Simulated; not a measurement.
# Nb5Sb4: a trial structure relaxed

Aim: relax Nb5Sb4 from this start, structure reported for this formula (I4/m, No. 87), and see where it ends.

Computed with an electronic-structure code (DFT PBE, scalar-relativistic, plane waves, PAW, unless a step's input says otherwise).

## (1) The structure to begin with

It takes space group I4/m (No. 87, tetragonal). The conventional cell has a = 10.314 Å, b = 10.314 Å, c = 3.557 Å, α = 90.00°, β = 90.00°, γ = 90.00°. Around Nb (site symmetry m) lie 5 Sb at 2.73 to 2.78 Å and 2 Nb at 2.92 Å. Nb (site symmetry 4/m) is surrounded by 8 Nb at 2.92 Å and 4 Sb at 2.95 Å. Sb (site symmetry m) is surrounded by 6 Nb at 2.73 to 2.95 Å.

Coordinates:

```cif
data_structure
_symmetry_space_group_name_H-M 'I4/m'
_symmetry_Int_Tables_number 87
_cell_length_a 10.3140
_cell_length_b 10.3140
_cell_length_c 3.5566
_cell_angle_alpha 90.000
_cell_angle_beta 90.000
_cell_angle_gamma 90.000
_cell_volume 378.35
loop_
_atom_site_label
_atom_site_type_symbol
_atom_site_symmetry_multiplicity
_atom_site_Wyckoff_symbol
_atom_site_fract_x
_atom_site_fract_y
_atom_site_fract_z
_atom_site_occupancy
Nb1 Nb 8 h 0.31000 0.38000 0.00000 1
Nb2 Nb 2 a 0.00000 0.00000 0.00000 1
Sb1 Sb 8 h 0.06000 0.28000 0.00000 1
```

## (2) A first look at the start

File input.yaml:

```yaml
crystal:
  lattice:
    - [-5.157, 5.157, 1.7783]
    - [5.157, -5.157, 1.7783]
    - [5.157, 5.157, -1.7783]
  atoms:
    - { symbol: Nb, position: [0.62, 0.31, 0.93] }
    - { symbol: Nb, position: [0.69, 0.62, 0.31] }
    - { symbol: Nb, position: [0.38, 0.69, 0.07] }
    - { symbol: Nb, position: [0.31, 0.38, 0.69] }
    - { symbol: Nb, position: [0.0, 0.0, 0.0] }
    - { symbol: Sb, position: [0.72, 0.06, 0.78] }
    - { symbol: Sb, position: [0.94, 0.72, 0.66] }
    - { symbol: Sb, position: [0.28, 0.94, 0.22] }
    - { symbol: Sb, position: [0.06, 0.28, 0.34] }
basis:
  ecutwfc: 420
kpoints:
  mp_grid: { grid: [6, 6, 6] }
hamiltonian:
  xc: pbe
scf:
  occupations: { method: gaussian, width: 0.1 }
  lower_state_search: "off"
output:
  forces: true
  stress: true
  eigenvalues: true
```

On the command line:

```sh
$ dft run input.yaml --threads 4 --pin off --max-ram 10240MiB --backend cpu --events-out ev --progress --plain --runs-dir out
```

The program printed, cut to the lines that bear on the results:

```text
[...]
SCF converged after 6 iterations
Free energy (F): -48701.521958 eV
[...]
E sigma→0 (E₀):  -48701.510371 eV
Entropy (-TS):   -0.023173 eV (-2.575 meV/atom)
Fermi energy:    15.099082 eV
[...]
--- Forces (eV/Å), atoms counted from 1 ---
  atom   1  Nb     0.07629308     0.47535637     0.00000000
  atom   2  Nb     0.47535637    -0.07629308    -0.00000000
  atom   3  Nb    -0.07629308    -0.47535637     0.00000000
  atom   4  Nb    -0.47535637     0.07629308     0.00000000
  atom   5  Nb     0.00000000    -0.00000000     0.00000000
  atom   6  Sb    -0.00918020    -1.55736655     0.00000000
  atom   7  Sb    -1.55736655     0.00918020     0.00000000
  atom   8  Sb     0.00918020     1.55736655    -0.00000000
[...]
--- Stress (GPa, compression-positive) ---
        9.520442      -0.000000       0.000000
        0.000000       9.520442       0.000000
        0.000000      -0.000000       8.184587
  P = ⅓ Tr σ = 9.0752 GPa (90.752 kbar)
--- Band table (eV; the first three rows and the last of 36) ---
[...]
```

It took 3.3 s on 4 threads of Intel Xeon 6975P-C (Granite Rapids), shared host; peak memory 0.85 GiB.

From the probe: pressure 9.1 GPa, largest force 1.56 eV/Å, gap on this mesh none (metal). Stress or forces are large, so a loose relaxation on a coarse mesh comes first.

(Continued in part 2 of 4.)
